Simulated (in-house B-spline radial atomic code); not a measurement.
# Th⁶⁷⁺: excited configurations

Wanted: excitation energies of Th⁶⁷⁺ as differences of total energies (ΔSCF).

The numbers are computed with in-house B-spline radial atomic code version 1 (Dirac-Hartree-Fock, average of configuration, Fermi nucleus, basis-set limit), except any that are marked as measured or tabulated.

### Step 1. The atom as given

| Item | Value |
| --- | --- |
| element | thorium (Z = 90) |
| charge | +67 |
| electrons | 23 |
| configuration | [Ar] 3d5 |
| Hamiltonian | Dirac-Coulomb |
| nucleus | Fermi, rms radius 5.785 fm |

The outer shells:

[Ar] 3d5
```
[Ar] core
3d [↑ ][↑ ][↑ ][↑ ][↑ ]
```

The boxes draw the filling by Hund's rule, which heavy ions in jj coupling don't follow; these runs average over all states of the configuration.

Settings, as recorded:

```ini
Z = 90
electrons = 23.0
configuration = [Ar] 3d5
hamiltonian = dirac
method = hf
spin_polarised = False
nucleus = fermi
rms_radius = 5.7848
mass_number = 232
atomic_mass = 232.038053606
speed_of_light = 137.035999084
```

The reference is known from an earlier run: -21809.797843 hartree in all. Up to eight levels, counted from the top:

```tsv
orbital	occupation	energy (eV)	<r> (bohr)
2s1/2	2	-25496.8	0.05812
2p1/2	2	-24753.7	0.04724
2p3/2	4	-21278.6	0.05697
3s1/2	2	-9626.53	0.1462
3p1/2	2	-9311.11	0.1370
3p3/2	4	-8430.24	0.1524
3d3/2	2	-8016.13	0.1304
3d5/2	3	-7830.22	0.1350
```

### Step 2. Run with [Ne] 3s2 3p5 3d5 6p1

The settings differ from step 1 so:

```diff
@@ -2,3 +2,3 @@
 electrons = 23.0
-configuration = [Ar] 3d5
+configuration = [Ne] 3s2 3p5 3d5 6p1
 hamiltonian = dirac
```

The program writes no log. Results of the run, from its result record (rounded, main fields):

```text
{
  "status": "converged",
  "scf [iteration, energy, orbital gradient]": [
    [1, -21486.0686648, 16.5],
    [2, -21559.9307386, 0.824],
    [3, -21560.2547168, 0.381],
    [4, -21560.324176, 0.176],
    [5, -21560.3429951, 0.0144],
    [6, -21560.3431016, 3.78e-05],
    [7, -21560.3431016, 3.2e-07]
  ],
  "energy [hartree]": {"total": -21560.3431016, "kinetic": 26856.1446666, "nuclear": -50730.9947133, "coulomb": 2558.92591077, "exact_exchange": -244.418965679},
  "breit [hartree]": {"gaunt": 33.49947, "retardation": -3.279794, "frequency_dependence": -0.8450585},
  "qed [hartree]": {"self_energy": 30.45578, "uehling": -7.376798, "wichmann_kroll": 0.3828247},
  "recoil [hartree]": 0.03320129,
  "total_with_corrections [hartree]": -21507.4734758,
  "orbitals [hartree, bohr; first row names the columns]": [
    ["name", "occ", "eps", "<r>"],
    ["1s1/2", 2.0, -4249.0546, 0.0141],
    ["2s1/2", 2.0, -942.60054, 0.058084],
    ["2p1/2", 2.0, -915.46799, 0.047236],
    ["2p3/2", 4.0, -787.54726, 0.05697],
    ["3s1/2", 2.0, -357.32415, 0.14573],
    ["3p1/2", 1.6667, -346.28139, 0.13644],
    ["3p3/2", 3.3333, -313.69577, 0.15169],
    ["3d3/2", 2.0, -298.71379, 0.12981],
    ["3d5/2", 3.0, -291.82495, 0.13437],
    ["6p1/2", 0.33333, -73.221779, 0.68178],
    ["6p3/2", 0.66667, -69.981901, 0.7141]
  ],
  "sum_r [bohr^k]": {"-1": 563.8006, "1": 2.857301, "2": 0.8611386},
  "energy_minus_base [hartree]": 249.454741,
  "energy_minus_base_with_corrections [hartree]": 248.925217
}
```

Wall time 0.5 s (1 thread, shared host).

energy_minus_base is the energy less that of the reference run.

Radial density 4πr²n(r) and radial functions P(r) = rR(r):

```tsv
r (bohr)	4πr²n	3p3/2	3d5/2	6p3/2
0.00133	29.35	0.0196	0.0001	0.0066
0.00197	47.42	0.0401	0.0004	0.0135
0.00293	72.69	0.0812	0.0013	0.0274
0.00436	102.5	0.1610	0.0039	0.0542
0.00649	128.0	0.3092	0.0118	0.1039
0.00965	136.3	0.5642	0.0343	0.1887
0.0143	124.5	0.9500	0.0950	0.3145
0.0213	118.3	1.4270	0.2501	0.4618
0.0317	145.6	1.7396	0.5989	0.5303
0.0472	158.0	1.3673	1.2544	0.3287
0.0702	110.4	-0.1274	2.1598	-0.2415
0.104	98.14	-2.1155	2.8087	-0.6925
0.155	85.15	-2.7911	2.4428	-0.0482
0.231	21.09	-1.5222	1.1673	0.8708
0.343	1.094	-0.3034	0.2336	-0.4929
0.511	0.1766	-0.0144	0.0123	-0.4990
0.760	2.454	0.0000	0.0001	1.5582
1.13	0.2056	0.0000	0.0000	0.4870
1.68	9.982e-05	0.0000	0.0000	0.0112
2.50	1.512e-10	0.0000	0.0000	0.0000
```

Clear maxima of the radial density (full grid of the record): 0.0097, 0.039, 0.13, 0.42, 0.76 bohr.

### Step 3. Run with [Ne] 3s2 3p5 3d5 7p1

The settings differ from step 2 so:

```diff
@@ -2,3 +2,3 @@
 electrons = 23.0
-configuration = [Ne] 3s2 3p5 3d5 6p1
+configuration = [Ne] 3s2 3p5 3d5 7p1
 hamiltonian = dirac
```

Results of the run:

```text
{
  "status": "converged",
  "scf [iteration, energy, orbital gradient]": [
    [1, -21466.3231518, 16.5],
    [2, -21540.331249, 0.817],
    [3, -21540.6479417, 0.379],
    [4, -21540.7159703, 0.175],
    [5, -21540.7344528, 0.0141],
    [6, -21540.7345546, 3.82e-05],
    [7, -21540.7345546, 3.6e-07]
  ],
  "energy [hartree]": {"total": -21540.7345546, "kinetic": 26834.4567165, "nuclear": -50678.9692747, "coulomb": 2548.0941622, "exact_exchange": -244.31615867},
  "breit [hartree]": {"gaunt": 33.47472, "retardation": -3.275488, "frequency_dependence": -0.8441073},
  "qed [hartree]": {"self_energy": 30.45336, "uehling": -7.376644, "wichmann_kroll": 0.3828127},
  "recoil [hartree]": 0.03317937,
  "total_with_corrections [hartree]": -21487.8867293,
  "orbitals [hartree, bohr; first row names the columns]": [
    ["name", "occ", "eps", "<r>"],
    ["1s1/2", 2.0, -4249.618, 0.0141],
    ["2s1/2", 2.0, -943.11271, 0.058082],
    ["2p1/2", 2.0, -915.98864, 0.047234],
    ["2p3/2", 4.0, -788.05874, 0.056968],
    ["3s1/2", 2.0, -357.77937, 0.14572],
    ["3p1/2", 1.6667, -346.73996, 0.13643],
    ["3p3/2", 3.3333, -314.14656, 0.15168],
    ["3d3/2", 2.0, -299.17803, 0.12979],
    ["3d5/2", 3.0, -292.28665, 0.13436],
    ["7p1/2", 0.33333, -52.781889, 0.95129],
    ["7p3/2", 0.66667, -50.788681, 0.98927]
  ],
  "sum_r [bohr^k]": {"-1": 563.2225, "1": 3.130377, "2": 1.373646},
  "energy_minus_base [hartree]": 269.063288,
  "energy_minus_base_with_corrections [hartree]": 268.511963
}
```

It took 0.48 s on 1 thread, shared host.

### Step 4. Configuration [Ar] 3d4 6f1

The settings differ from step 3 so:

```diff
@@ -2,3 +2,3 @@
 electrons = 23.0
-configuration = [Ne] 3s2 3p5 3d5 7p1
+configuration = [Ar] 3d4 6f1
 hamiltonian = dirac
```

Results of the run:

```text
{
  "status": "converged",
  "scf [iteration, energy, orbital gradient]": [
    [1, -21513.8272393, 14.5],
    [2, -21584.8619746, 0.589],
    [3, -21585.1214648, 0.273],
    [4, -21585.1778326, 0.127],
    [5, -21585.1933975, 0.00921],
    [6, -21585.1934702, 2.96e-05],
    [7, -21585.1934702, 3.4e-07]
  ],
  "energy [hartree]": {"total": -21585.1934702, "kinetic": 26916.789529, "nuclear": -50811.1342682, "coulomb": 2557.6977788, "exact_exchange": -248.5465099},
  "breit [hartree]": {"gaunt": 33.76967, "retardation": -3.309836, "frequency_dependence": -0.866714},
  "qed [hartree]": {"self_energy": 30.51772, "uehling": -7.382878, "wichmann_kroll": 0.3832285},
  "recoil [hartree]": 0.03332792,
  "total_with_corrections [hartree]": -21532.0489485,
  "orbitals [hartree, bohr; first row names the columns]": [
    ["name", "occ", "eps", "<r>"],
    ["1s1/2", 2.0, -4248.5589, 0.014101],
    ["2s1/2", 2.0, -942.9926, 0.058089],
    ["2p1/2", 2.0, -915.79357, 0.047205],
    ["2p3/2", 4.0, -787.9531, 0.056918],
    ["3s1/2", 2.0, -357.87406, 0.14565],
    ["3p1/2", 2.0, -346.40474, 0.13642],
    ["3p3/2", 4.0, -313.74674, 0.15169],
    ["3d3/2", 1.6, -299.20401, 0.12969],
    ["3d5/2", 2.4, -292.2852, 0.13426],
    ["6f5/2", 0.42857, -65.94842, 0.68331],
    ["6f7/2", 0.57143, -65.661085, 0.68696]
  ],
  "sum_r [bohr^k]": {"-1": 564.6911, "1": 2.852484, "2": 0.8435437},
  "energy_minus_base [hartree]": 224.604373,
  "energy_minus_base_with_corrections [hartree]": 224.349744
}
```

It took 0.58 s on 1 thread, shared host.

### Step 5. Configuration [Ar] 3d4 5s1

The settings differ from step 4 so:

```diff
@@ -2,3 +2,3 @@
 electrons = 23.0
-configuration = [Ar] 3d4 6f1
+configuration = [Ar] 3d4 5s1
 hamiltonian = dirac
```

Results of the run:

```text
{
  "status": "converged",
  "scf [iteration, energy, orbital gradient]": [
    [1, -21559.1838411, 14.7],
    [2, -21629.7839957, 0.61],
    [3, -21630.0535124, 0.283],
    [4, -21630.1118672, 0.131],
    [5, -21630.1279059, 0.00982],
    [6, -21630.1279845, 2.12e-05],
    [7, -21630.1279845, 3.06e-07]
  ],
  "energy [hartree]": {"total": -21630.1279845, "kinetic": 26982.1019172, "nuclear": -50938.7696645, "coulomb": 2575.47289361, "exact_exchange": -248.933130771},
  "breit [hartree]": {"gaunt": 33.85449, "retardation": -3.321006, "frequency_dependence": -0.8654611},
  "qed [hartree]": {"self_energy": 30.60284, "uehling": -7.403351, "wichmann_kroll": 0.3842335},
  "recoil [hartree]": 0.03341611,
  "total_with_corrections [hartree]": -21576.8428296,
  "orbitals [hartree, bohr; first row names the columns]": [
    ["name", "occ", "eps", "<r>"],
    ["1s1/2", 2.0, -4247.4812, 0.014102],
    ["2s1/2", 2.0, -942.16505, 0.058092],
    ["2p1/2", 2.0, -914.89393, 0.047211],
    ["2p3/2", 4.0, -787.0927, 0.056926],
    ["3s1/2", 2.0, -357.21596, 0.14565],
    ["3p1/2", 2.0, -345.69974, 0.13645],
    ["3p3/2", 4.0, -313.05833, 0.15173],
    ["3d3/2", 1.6, -298.48557, 0.12973],
    ["3d5/2", 2.4, -291.57328, 0.1343],
    ["5s1/2", 1.0, -110.71957, 0.46059]
  ],
  "sum_r [bohr^k]": {"-1": 566.1096, "1": 2.628092, "2": 0.548236},
  "energy_minus_base [hartree]": 179.669859,
  "energy_minus_base_with_corrections [hartree]": 179.555863
}
```

It took 0.39 s on 1 thread, shared host.

### Step 6. [Ne] 3s2 3p5 3d5 4f1

The settings differ from step 5 so:

```diff
@@ -2,3 +2,3 @@
 electrons = 23.0
-configuration = [Ar] 3d4 5s1
+configuration = [Ne] 3s2 3p5 3d5 4f1
 hamiltonian = dirac
```

Results of the run:

```text
{
  "status": "converged",
  "scf [iteration, energy, orbital gradient]": [
    [1, -21564.1603481, 16.4],
    [2, -21637.7606307, 0.813],
    [3, -21638.0993141, 0.376],
    [4, -21638.1714724, 0.174],
    [5, -21638.1908733, 0.0142],
    [6, -21638.1909905, 2.53e-05],
    [7, -21638.1909905, 5.49e-07]
  ],
  "energy [hartree]": {"total": -21638.1909905, "kinetic": 26929.2047274, "nuclear": -50934.5937795, "coulomb": 2612.46535358, "exact_exchange": -245.267292048},
  "breit [hartree]": {"gaunt": 33.47364, "retardation": -3.278249, "frequency_dependence": -0.841933},
  "qed [hartree]": {"self_energy": 30.44602, "uehling": -7.375776, "wichmann_kroll": 0.3827614},
  "recoil [hartree]": 0.03330385,
  "total_with_corrections [hartree]": -21585.3512151,
  "orbitals [hartree, bohr; first row names the columns]": [
    ["name", "occ", "eps", "<r>"],
    ["1s1/2", 2.0, -4246.7389, 0.0141],
    ["2s1/2", 2.0, -940.12895, 0.058081],
    ["2p1/2", 2.0, -913.02172, 0.047232],
    ["2p3/2", 4.0, -785.07579, 0.056967],
    ["3s1/2", 2.0, -354.96, 0.14585],
    ["3p1/2", 1.6667, -343.89481, 0.13656],
    ["3p3/2", 3.3333, -311.37193, 0.15187],
    ["3d3/2", 2.0, -296.32816, 0.12996],
    ["3d5/2", 3.0, -289.45098, 0.13454],
    ["4f5/2", 0.42857, -149.43618, 0.24985],
    ["4f7/2", 0.57143, -148.52748, 0.2525]
  ],
  "sum_r [bohr^k]": {"-1": 566.0628, "1": 2.407143, "2": 0.3770149},
  "energy_minus_base [hartree]": 171.606853,
  "energy_minus_base_with_corrections [hartree]": 171.047478
}
```

Run time: 0.55 s. Hardware: 1 thread, shared host.

### Step 7. Energies above the reference

| net move | configuration | energy above the reference (eV) | with Breit, QED, recoil (eV) | largest <r> (bohr) |
| --- | --- | --- | --- | --- |
| 3p → 4f | [Ne] 3s2 3p5 3d5 4f1 | 4669.66 | 4654.44 | 0.253 |
| 3d → 5s | [Ar] 3d4 5s1 | 4889.07 | 4885.96 | 0.461 |
| 3d → 6f | [Ar] 3d4 6f1 | 6111.80 | 6104.87 | 0.687 |
| 3p → 6p | [Ne] 3s2 3p5 3d5 6p1 | 6788.01 | 6773.60 | 0.714 |
| 3p → 7p | [Ne] 3s2 3p5 3d5 7p1 | 7321.59 | 7306.58 | 0.989 |

Quantum defects of the promoted electron, δ = n − ζ/√(−2ε) with ζ = 68 and ε its orbital energy in hartree:

| promotion | δ |
| --- | --- |
| 3p → 4f | 0.060 |
| 3d → 5s | 0.430 |
| 3d → 6f | 0.072 |
| 3p → 6p | 0.296 |
| 3p → 7p | 0.297 |

The lowest of them is 3p → 4f at 4669.66 eV and the highest 3p → 7p at 7321.59 eV. Of those tabulated, the defect is largest for 5s (0.43) and least for 4f (0.06); at this charge much of the defect is relativistic. Two partly filled shells share a symmetry and can mix in the average, which may lower the energy, for: 3p → 6p; 3p → 7p. These are averages over configurations, without correlation, not spectroscopic levels.
